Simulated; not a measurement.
# HfB (Fm-3m): equation of state

How stiff is HfB in PBEsol, and what volume does it want? The cell is scaled to several volumes.

All numbers are computed with an electronic-structure code; they aren't measurements. Logs are shortened: lines on timing, memory, paths and dates and some standing lists are left out, and cuts for length are marked.

## 1. The crystal as given

It takes space group Fm-3m (No. 225, cubic). The conventional cell has a = 4.620 Å, b = 4.620 Å, c = 4.620 Å, α = 90.00°, β = 90.00°, γ = 90.00°. Hf (site symmetry m-3m) is surrounded by 6 B at 2.31 Å. B (site symmetry m-3m) is surrounded by 6 Hf at 2.31 Å.

## 2. Equation of state, PBEsol

Potentials or basis: all-electron LAPW, scalar-relativistic.

No new run: the results of the series are fitted here.

Results:

- Equilibrium volume: 13.72 Å³/atom (rough: see the caveat)
- Bulk modulus: 177 GPa (rough)

Energy against volume, from the lowest point:
```
volume (Å³/atom)  energy (meV/atom)
          11.587             221.19
          11.833             162.77
          12.080             114.02
          12.326              74.10
          12.573              42.23
          12.819              17.75
          13.066               0.00
```

Caveat: the minimum lies near or beyond the end of the volumes run.

The PBEsol equation of state behind this (2 atoms in its input) took 76 s of wall time on one thread of Arm Neoverse V2. The host was shared, and the program was a development build.
